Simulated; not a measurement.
# HfH8: one candidate of a structure search, part 3 of 3

Where does this trial cell of HfH8 go when cell and atoms are let free?

DFT PBE, scalar-relativistic, plane waves, PAW. The steps go on from the part before.

### Step 4. Final relaxation

The end of the coarse run is made exact in the group found at a tolerance of 0.06 Å and reduced to its primitive cell.

input.yaml

```yaml
crystal:
  lattice:
    - [-2.6587810052, 2.6587810052, 1.7338810183]
    - [2.6587810052, -2.6587810052, 1.7338810183]
    - [2.6587810052, 2.6587810052, -1.7338810183]
  atoms:
    - { symbol: Hf, position: [0.0, 0.0, 0.0] }
    - { symbol: H, position: [0.3220366062, 0.3220366062, 0.6440732124] }
    - { symbol: H, position: [0.6779633938, 0.6779633938, 0.3559267876] }
    - { symbol: H, position: [0.6779633938, 0.3220366062, 0.0] }
    - { symbol: H, position: [0.0, 0.5745412784, 0.5745412784] }
    - { symbol: H, position: [0.4254587216, 0.0, 0.4254587216] }
    - { symbol: H, position: [0.5745412784, 0.0, 0.5745412784] }
    - { symbol: H, position: [0.0, 0.4254587216, 0.4254587216] }
    - { symbol: H, position: [0.3220366062, 0.6779633938, 0.0] }
basis:
  ecutwfc: 420
kpoints:
  mp_grid: { grid: [14, 14, 14] }
hamiltonian:
  xc: pbe
scf:
  occupations: { method: gaussian, width: 0.1 }
output:
  forces: true
  stress: true
  eigenvalues: true
relax:
  adjacent_minimum: "off"
  f_tol: 0.01
  max_steps: 80
  cell: { stress_tol: 0.05 }
```

Started as:

```bash
$ dft run input.yaml --threads 1 --pin off --max-ram 2560MiB --backend cpu --events-out ev --progress --plain --runs-dir out
```

Output:

```text
Warning: RAYON_NUM_THREADS=1 ignored (pool sized by the plan → 1); use --threads N
Engine: dft, aarch64-unknown-linux-gnu
Pseudopotentials: kind: paw
Pseudopotential: Hf, paw, valence charge 26, recommended cutoff 420 eV (normal), Hf.paw
Pseudopotential: H, paw, valence charge 1, recommended cutoff 420 eV (normal), H.paw
Functional definition: PBE
  parameter kappa = 0.804
  parameter beta = 0.06672455060314922
  exchange = pbe_x(kappa = kappa, mu = beta*pi^2/3)
  correlation = pbe_c(beta = beta)
Crystal: 9 atoms, lattice volume = 49.028 Å³
Basis set: ecut = 420 eV, 957 PW (Γ), exchange–correlation on 60×60×60 points (8 copies of the dense FFT grid, shifted against one another)
Bands: 26, of which v1, the nominal top of the filled ones, is band 17 counted from 1 (16 counted from 0)
Symmetry: 16 space group operations
Space group: I4/mmm (ITA 139), of the structure as read, at distance tolerance 3.7e-5 Å
k-points: 244 of 2744
Non-local potential: Hf, projectors of the file, l = 0: 3, l = 1: 2, l = 2: 2, l = 3: 3
Non-local potential: H, projectors of the file, l = 0: 2, l = 1: 1
PAW form: soft (Blöchl's): semilocal exchange-correlation on the pseudo side does not see the compensation charge
PAW one-centre angular grid: Hf, 590 points (default); XC on 64 Gauss nodes
PAW one-centre angular grid: H, 110 points (default); XC on 64 Gauss nodes
Initial density: superposition of atomic densities (neutral atoms: chi_scale 0, normalization atom), corrected by the library's trained network
Initial wavefunctions: pseudopotential atomic-orbital guess
Functional: x = pbe(κ = 0.804, μ = 0.2195149727645171), c = pbe(β = 0.06672455060314922)
SCF iter   1: F=—  HF=-15844.920642 eV  |F-HF|=—  |Δ(HF+E_count)|=         —  Δρ=1.59e-2  dr2=1.31e-1  ethr=1.77e-3  ⟨swp⟩=4.6  Hψ=23884  notcnv=0  defer=50
preconditioner: auto → Kerker (q_TF=auto, 2.567 Å⁻¹)  [metal: Δε(μ)=0.017 eV  Ē_g=14.708 eV  σ=0.100 eV  W_gap=0.09  n_scr=16 (ndim 8)  ℏωp=27.0 eV  f_vac=0.000  D(μ)=1.46/eV (n_scr^D=12)]
SCF iter   2: F=—  HF=-15844.895940 eV  |F-HF|=—  |Δ(HF+E_count)|=   2.47e-2  Δρ=8.47e-3  dr2=3.95e-2  ethr=3.84e-4  ⟨swp⟩=1.1  Hψ=8315  notcnv=0  defer=304
SCF iter   3: F=—  HF=-15844.886637 eV  |F-HF|=—  |Δ(HF+E_count)|=   9.30e-3  Δρ=1.36e-3  dr2=1.40e-3  ethr=1.16e-4  ⟨swp⟩=2.0  Hψ=8779  notcnv=0  defer=304
SCF iter   4: F=—  HF=-15844.884949 eV  |F-HF|=—  |Δ(HF+E_count)|=   1.69e-3  Δρ=1.04e-3  dr2=5.00e-4  ethr=4.11e-6  ⟨swp⟩=2.0  Hψ=9814  notcnv=0  defer=304
SCF iter   5: F=—  HF=-15844.884925 eV  |F-HF|=—  |Δ(HF+E_count)|=   2.44e-5  Δρ=2.02e-4  dr2=2.56e-5  ethr=1.47e-6  ⟨swp⟩=2.1  Hψ=7068  notcnv=0  defer=304
SCF iter   6: F=—  HF=-15844.884919 eV  |F-HF|=—  |Δ(HF+E_count)|=   5.78e-6  Δρ=6.82e-5  dr2=1.91e-6  ethr=7.54e-8  ⟨swp⟩=2.0  Hψ=9725  notcnv=0  defer=311
SCF iter   7: F=—  HF=-15844.884919 eV  |F-HF|=—  |Δ(HF+E_count)|=   3.35e-7  Δρ=1.16e-5  dr2=7.75e-8  ethr=2.94e-10  ⟨swp⟩=7.2  Hψ=31013  notcnv=0
SCF iter   8: F=-15844.884919 eV  HF=-15844.884919 eV  |F-HF|=9.69e-9  |Δ(HF+E_count)|=   7.60e-8  Δρ=5.08e-6  dr2=1.00e-8  ethr=2.28e-10  ⟨swp⟩=3.9  Hψ=18411  notcnv=0
SCF 1 converged in 8 iterations: F = -15844.884919 eV  dr2 = 1.00e-8
relax step   1: F+E_penalty+E_count = -15844.88491879 eV  Δ(F+E_penalty+E_count) = +0.000e0 eV  max|allowed force component| = 5.933e-2 eV/Å  Δτ_max = 0.0000 Å  P = +0.067 GPa  Ω = 49.028 Å³  (8 SCF iters, dr2 threshold 1.00e-7 eV, accepted)
Crystal: 9 atoms, lattice volume = 49.739 Å³
Initial density: handed on by an earlier stage of this run
Initial wavefunctions: those handed on with the density
iter 1 solved again at ethr=5.56e-5 eV; its pass at ethr=3.10e-3 eV (dr2=1.89e-2 eV) is discarded
SCF iter   1: F=—  HF=-15844.893631 eV  |F-HF|=—  |Δ(HF+E_count)|=         —  Δρ=5.86e-3  dr2=1.93e-2  ethr=5.56e-5  ⟨swp⟩=1.1  Hψ=27408  notcnv=0
preconditioner: auto → Kerker (q_TF=auto, 2.561 Å⁻¹)  [metal: Δε(μ)=0.017 eV  Ē_g=14.763 eV  σ=0.100 eV  W_gap=0.10  n_scr=16 (ndim 8)  ℏωp=26.8 eV  f_vac=0.000  D(μ)=1.66/eV (n_scr^D=16)]
SCF iter   2: F=—  HF=-15844.890390 eV  |F-HF|=—  |Δ(HF+E_count)|=   3.24e-3  Δρ=3.64e-3  dr2=8.32e-3  ethr=5.56e-5  ⟨swp⟩=1.0  Hψ=6344  notcnv=0
SCF iter   3: F=—  HF=-15844.887714 eV  |F-HF|=—  |Δ(HF+E_count)|=   2.68e-3  Δρ=4.88e-4  dr2=9.78e-5  ethr=2.45e-5  ⟨swp⟩=2.0  Hψ=7460  notcnv=0
SCF iter   4: F=—  HF=-15844.887594 eV  |F-HF|=—  |Δ(HF+E_count)|=   1.20e-4  Δρ=4.17e-4  dr2=4.23e-5  ethr=2.88e-7  ⟨swp⟩=2.0  Hψ=10295  notcnv=0
SCF iter   5: F=—  HF=-15844.887607 eV  |F-HF|=—  |Δ(HF+E_count)|=   1.27e-5  Δρ=6.03e-5  dr2=1.13e-6  ethr=1.25e-7  ⟨swp⟩=2.0  Hψ=9399  notcnv=0
SCF iter   6: F=-15844.887607 eV  HF=-15844.887607 eV  |F-HF|=2.77e-8  |Δ(HF+E_count)|=   5.81e-7  Δρ=1.62e-5  dr2=9.46e-8  ethr=6.47e-10  ⟨swp⟩=5.3  Hψ=26603  notcnv=0
SCF 2 converged in 6 iterations: F = -15844.887607 eV  dr2 = 9.46e-8
relax step   2: F+E_penalty+E_count = -15844.88760725 eV  Δ(F+E_penalty+E_count) = -2.688e-3 eV  max|allowed force component| = 3.853e-2 eV/Å  Δτ_max = 0.0641 Å  P = -0.068 GPa  Ω = 49.739 Å³  energy of the carried Pulay correction = -1.429e-3 eV  (6 SCF iters, dr2 threshold 2.20e-7 eV, accepted)
Crystal: 9 atoms, lattice volume = 49.350 Å³
Basis set: ecut = 420 eV, 965 PW (Γ), exchange–correlation on 60×60×60 points (8 copies of the dense FFT grid, shifted against one another)
iter 1 solved again at ethr=1.20e-5 eV; its pass at ethr=3.10e-3 eV (dr2=4.07e-3 eV) is discarded
SCF iter   1: F=—  HF=-15844.890903 eV  |F-HF|=—  |Δ(HF+E_count)|=         —  Δρ=2.67e-3  dr2=3.90e-3  ethr=1.20e-5  ⟨swp⟩=1.9  Hψ=33891  notcnv=0
preconditioner: auto → Kerker (q_TF=auto, 2.564 Å⁻¹)  [metal: Δε(μ)=0.006 eV  Ē_g=14.766 eV  σ=0.100 eV  W_gap=0.03  n_scr=16 (ndim 8)  ℏωp=27.0 eV  f_vac=0.000  D(μ)=1.63/eV (n_scr^D=16)]
SCF iter   2: F=—  HF=-15844.890117 eV  |F-HF|=—  |Δ(HF+E_count)|=   7.86e-4  Δρ=1.43e-3  dr2=1.25e-3  ethr=1.15e-5  ⟨swp⟩=1.0  Hψ=6344  notcnv=0
SCF iter   3: F=—  HF=-15844.889836 eV  |F-HF|=—  |Δ(HF+E_count)|=   2.81e-4  Δρ=3.20e-4  dr2=6.52e-5  ethr=3.66e-6  ⟨swp⟩=2.1  Hψ=9144  notcnv=0
SCF iter   4: F=—  HF=-15844.889751 eV  |F-HF|=—  |Δ(HF+E_count)|=   8.53e-5  Δρ=2.22e-4  dr2=3.45e-5  ethr=1.92e-7  ⟨swp⟩=2.1  Hψ=10436  notcnv=0
SCF iter   5: F=—  HF=-15844.889744 eV  |F-HF|=—  |Δ(HF+E_count)|=   6.47e-6  Δρ=3.21e-5  dr2=7.75e-7  ethr=2.65e-9  ⟨swp⟩=5.0  Hψ=32893  notcnv=0
SCF iter   6: F=-15844.889744 eV  HF=-15844.889744 eV  |F-HF|=1.47e-7  |Δ(HF+E_count)|=   4.99e-8  Δρ=1.40e-5  dr2=1.00e-7  ethr=2.28e-9  ⟨swp⟩=5.0  Hψ=26133  notcnv=0
SCF 3 converged in 6 iterations: F = -15844.889744 eV  dr2 = 1.00e-7
relax step   3: F+E_penalty+E_count = -15844.88974427 eV  Δ(F+E_penalty+E_count) = -2.137e-3 eV  max|allowed force component| = 8.353e-2 eV/Å  Δτ_max = 0.0116 Å  P = +1.048 GPa  Ω = 49.350 Å³  energy of the carried Pulay correction = -6.497e-4 eV  (6 SCF iters, dr2 threshold 9.00e-7 eV, accepted)
[... 10 lines left out ...]
relax step   4: F+E_penalty+E_count = -15844.89220455 eV  Δ(F+E_penalty+E_count) = -2.460e-3 eV  max|allowed force component| = 5.660e-2 eV/Å  Δτ_max = 0.0106 Å  P = -0.297 GPa  Ω = 49.809 Å³  energy of the carried Pulay correction = -1.568e-3 eV  (6 SCF iters, dr2 threshold 9.00e-7 eV, accepted)
[... 9 lines left out ...]
relax step   5: F+E_penalty+E_count = -15844.89251280 eV  Δ(F+E_penalty+E_count) = -3.082e-4 eV  max|allowed force component| = 4.308e-2 eV/Å  Δτ_max = 0.0038 Å  P = -0.081 GPa  Ω = 49.745 Å³  energy of the carried Pulay correction = -1.440e-3 eV  (5 SCF iters, dr2 threshold 2.83e-7 eV, accepted)
[... 9 lines left out ...]
relax step   6: F+E_penalty+E_count = -15844.89258607 eV  Δ(F+E_penalty+E_count) = -7.327e-5 eV  max|allowed force component| = 5.880e-4 eV/Å  Δτ_max = 0.0012 Å  P = +0.006 GPa  Ω = 49.756 Å³  energy of the carried Pulay correction = -1.463e-3 eV  (5 SCF iters, dr2 threshold 1.16e-7 eV, accepted)
[... 9 lines left out ...]
relax step   7: F+E_penalty+E_count = -15844.89422974 eV  Δ(F+E_penalty+E_count) = -1.644e-3 eV  max|allowed force component| = 5.534e-4 eV/Å  Δτ_max = 0.0000 Å  P = +0.037 GPa  Ω = 49.756 Å³  stress off target by 5.72e-2 GPa  SCF on the basis re-selected at this cell (its energy is not comparable with the rows above)  (5 SCF iters)
[... 10 lines left out ...]
relax step   8: F+E_penalty+E_count = -15844.89415937 eV  Δ(F+E_penalty+E_count) = +7.037e-5 eV  max|allowed force component| = 3.354e-5 eV/Å  Δτ_max = 0.0007 Å  P = +0.006 GPa  Ω = 49.794 Å³  energy of the carried Pulay correction = -7.954e-5 eV  (5 SCF iters, dr2 threshold 8.18e-9 eV, accepted)
iter 1 solved again at ethr=1.36e-8 eV; its pass at ethr=3.10e-3 eV (dr2=4.62e-6 eV) is discarded
SCF iter   1: F=—  HF=-15844.894250 eV  |F-HF|=—  |Δ(HF+E_count)|=         —  Δρ=4.79e-6  dr2=2.29e-9  ethr=1.36e-8  ⟨swp⟩=3.1  Hψ=41198  notcnv=0
preconditioner: auto → Kerker (q_TF=auto, 2.560 Å⁻¹)  [metal: Δε(μ)=0.017 eV  Ē_g=14.737 eV  σ=0.100 eV  W_gap=0.10  n_scr=16 (ndim 8)  ℏωp=26.8 eV  f_vac=0.000  D(μ)=1.55/eV (n_scr^D=16)]
SCF iter   2: F=—  HF=-15844.894246 eV  |F-HF|=—  |Δ(HF+E_count)|=   4.22e-6  Δρ=2.61e-6  dr2=7.52e-10  ethr=6.74e-12  ⟨swp⟩=2.3  Hψ=10696  notcnv=0
SCF iter   3: F=—  HF=-15844.894246 eV  |F-HF|=—  |Δ(HF+E_count)|=  9.44e-10  Δρ=1.54e-6  dr2=2.68e-10  ethr=2.21e-12  ⟨swp⟩=2.1  Hψ=8355  notcnv=0
SCF iter   4: F=-15844.894246 eV  HF=-15844.894246 eV  |F-HF|=7.46e-11  |Δ(HF+E_count)|=  4.80e-10  Δρ=6.02e-7  dr2=4.40e-11  ethr=1.00e-12  ⟨swp⟩=3.1  Hψ=21880  notcnv=0
SCF 9 converged in 4 iterations: F = -15844.894246 eV  dr2 = 4.40e-11
relax step   9: F+E_penalty+E_count = -15844.89424567 eV  Δ(F+E_penalty+E_count) = -8.630e-5 eV  max|allowed force component| = 4.229e-5 eV/Å  Δτ_max = 0.0000 Å  P = +0.006 GPa  Ω = 49.794 Å³  stress off target by 9.33e-3 GPa  SCF on the basis re-selected at this cell (its energy is not comparable with the rows above)  (4 SCF iters)
basis re-selected at this cell: Δ(F+E_penalty+E_count) = -8.630e-5 eV, ΔP = +0.001 GPa vs the last step (what re-selecting the basis moved, of the pressure what is left beyond the Pulay correction that the steps carried, after the strain that the cell walked since its last selection, with what the two solves' SCF thresholds leave and, on support functions, any second-order correction that the steps lacked; it is no measure of the basis error at this ecutwfc). This SCF's stress stands 9.33e-3 GPa from its target on what of the cell is left free (relax.cell.stress_tol is 5.00e-2 GPa) and its largest allowed force component is 4.23e-5 eV/Å (relax.f_tol is 1.00e-2 eV/Å): within both
SCF converged after 4 iterations
Free energy (F): -15844.894246 eV
Harris-Foulkes:  -15844.894246 eV  (|F-HF|=7.46e-11)
Internal energy: -15844.886520 eV  (E = F + TS)
E sigma→0 (E₀):  -15844.890383 eV
Entropy (-TS):   -0.007726 eV (-0.858 meV/atom)
Fermi energy:    10.330667 eV
--- Per-component energies (eV) ---
  E_band       = -214.475947
  E_kinetic    = 529.167807
  E_local      = -6592.803022  (includes V_loc(G=0)·N_el)
  E_nonlocal   = -1233.180180
  E_hartree    = 3008.300406
  E_xc         = -370.798463
  E_vxc        = -358.023762  (∫ρ·V_xc dr)
  E_paw        = -6929.063967  (= ΣΔE_a)
  E_vpaw       = 1423.772404  (= ΣTr[D̂ρ^β])
  E_aug_tail   = -0.009870  (compensation charges beyond the density's cutoff)
  E_ewald      = -4256.499230
  E_smearing   = -0.007726  (= −TS)
  E_closure    = -0.000000  (closes the sum)
  Σ components = -15844.894246   (vs F -15844.894246, Δ=0.00e0)
--- Forces (eV/Å), atoms counted from 1 ---
  atom   1  Hf     0.00000000    -0.00000000     0.00000000
  atom   2  H      0.00004229     0.00004229     0.00000000
  atom   3  H     -0.00004229    -0.00004229     0.00000000
  atom   4  H      0.00004229    -0.00004229    -0.00000000
  atom   5  H      0.00000598    -0.00000000     0.00000000
  atom   6  H     -0.00000000    -0.00000598    -0.00000000
  atom   7  H      0.00000000     0.00000598     0.00000000
  atom   8  H     -0.00000598     0.00000000     0.00000000
  atom   9  H     -0.00004229     0.00004229     0.00000000
  max |Σ_I F_I| component: 2.44e-19 eV/Å
--- Stress (GPa, compression-positive) ---
        0.009330       0.000000       0.000000
        0.000000       0.009330      -0.000000
        0.000000      -0.000000      -0.000343
  P = ⅓ Tr σ = 0.0061 GPa (0.061 kbar)
--- Band table (eV; the first three rows and the last of 244) ---
  k-point 0: bands = ["-52.8556", "-21.5134", "-21.5134", "-21.2449", "-2.8829", "-2.8829", "-2.8235", "-2.8199", "-2.8190", "-2.8190", "-2.7742", "-2.3276", "4.4504", "5.6914", "6.7657", "9.2652", "9.2652", "11.3341", "11.5213", "11.5213", "12.7692", "13.7272", "13.7272", "17.6720", "19.0847", "23.6905"]
  k-point 1: bands = ["-52.8555", "-21.5158", "-21.5132", "-21.2451", "-2.8834", "-2.8828", "-2.8236", "-2.8198", "-2.8191", "-2.8186", "-2.7743", "-2.2757", "4.3460", "5.6444", "6.7501", "9.3280", "9.4214", "11.0825", "11.5004", "11.5679", "12.2276", "14.0987", "14.3521", "17.5906", "19.1585", "22.5944"]
  k-point 2: bands = ["-52.8554", "-21.5225", "-21.5128", "-21.2458", "-2.8847", "-2.8824", "-2.8241", "-2.8196", "-2.8194", "-2.8176", "-2.7746", "-2.1226", "3.9923", "5.6452", "6.7125", "9.5002", "9.5735", "10.8537", "11.4430", "11.4726", "11.7035", "14.7855", "15.3541", "17.4772", "19.3676", "21.7716"]
  k-point 243: bands = ["-52.8541", "-21.5547", "-21.5547", "-21.2548", "-2.8843", "-2.8843", "-2.8297", "-2.8174", "-2.8116", "-2.8116", "-2.7782", "-0.2590", "3.2281", "4.4232", "4.4232", "6.8029", "12.4075", "12.6003", "12.6003", "13.0780", "13.5452", "14.2161", "15.4423", "17.9575", "17.9575", "19.7755"]
--- Relaxed structure (7 steps of the walk, 7 accepted, 2 SCFs on fresh bases) ---
  F+E_penalty+E_count = -15844.89424567 eV   max|allowed force component| = 4.229e-5 eV/Å   (the final SCF, on the basis selected at the relaxed cell)
  cell:  # Å, volume = 49.7939 Å³
    - [-2.684094296518943, 2.684094296518943, 1.727907859508638]
    - [2.684094296518943, -2.684094296518943, 1.727907859508638]
    - [2.684094296518943, 2.684094296518943, -1.727907859508638]
  atoms:
    - { symbol: Hf, position: [1.3447591878156087e-19, 2.370584964675215e-19, 3.7153441524908236e-19] }
    - { symbol: H, position: [0.32819871747352963, 0.32819871747352963, 0.6563974349470593] }
    - { symbol: H, position: [0.6718012825264706, 0.6718012825264706, 0.3436025650529408] }
    - { symbol: H, position: [0.6718012825264705, 0.3281987174735297, 0.0] }
    - { symbol: H, position: [1.344759187815608e-19, 0.5734892689548504, 0.5734892689548504] }
    - { symbol: H, position: [0.42651073104514964, 2.370584964675184e-19, 0.42651073104514964] }
    - { symbol: H, position: [0.5734892689548504, 2.370584964675184e-19, 0.5734892689548504] }
    - { symbol: H, position: [1.3447591878156082e-19, 0.42651073104514964, 0.42651073104514964] }
    - { symbol: H, position: [0.3281987174735297, 0.6718012825264705, 0.0] }
```

It took 4.6 min on 1 thread of Arm Neoverse N1, shared host; peak memory 0.53 GiB.

Relaxation path:

| step | E - E(step 1) (eV/cell) | largest force component (eV/Å) | pressure (GPa) | volume (Å³) |
| --- | --- | --- | --- | --- |
| 1 | 0.0000 | 0.0593 | 0.07 | 49.03 |
| 2 | -0.0027 | 0.0385 | -0.07 | 49.74 |
| 3 | -0.0048 | 0.0835 | 1.05 | 49.35 |
| 4 | -0.0073 | 0.0566 | -0.30 | 49.81 |
| 5 | -0.0076 | 0.0431 | -0.08 | 49.74 |
| 6 | -0.0077 | 0.0006 | 0.01 | 49.76 |
| 7 | -0.0093 | 0.0006 | 0.04 | 49.76 |
| 8 | -0.0092 | 0.0000 | 0.01 | 49.79 |
| 9 | -0.0093 | 0.0000 | 0.01 | 49.79 |

Step 1 is the start. Steps 7, 9 each repeat the geometry before them on a plane-wave basis chosen anew, so the energy can jump there without any move.

Lengths and angles in the start's conventional setting:

|  | before | after | change |
| --- | --- | --- | --- |
| a (Å) | 5.318 | 5.368 | +1.0 % |
| b (Å) | 5.318 | 5.368 | +1.0 % |
| c (Å) | 3.468 | 3.456 | -0.3 % |
| volume (Å³/atom) | 5.45 | 5.53 | +1.6 % |
| shortest distance (Å) | 0.793 | 0.789 | -0.5 % |
| space group (0.01 Å) | I4/mmm | I4/mmm | same |

Forces and stress were held to the start's 16 operations: a distortion of lower symmetry was not tested.

### Step 5. Outcome

What follows sums up all 3 parts. Changes of volume or cell count from the first structure of part 1.

| quantity | value |
| --- | --- |
| symmetry at the end (tolerance 0.05 Å) | space group I4/mmm (No. 139) |
| conventional cell | a = 5.368 Å, b = 5.368 Å, c = 3.456 Å, α = 90.00°, β = 90.00°, γ = 90.00° |
| volume | 5.53 Å³/atom |
| energy over the elements (uncorrected; H, N, O, F and Cl as molecules) | +0.38 eV/atom |
| gap on the mesh | none (metal) |

What this shows: The space group I4/mmm (No. 139) is kept, and the volume per atom shrinks by 36.2 % from the first guess. The formation energy is positive, so the separate elements lie lower. No finished test with a distortion of lower symmetry is shown, so the end may be a saddle point. Spin-orbit coupling is left out for Hf.
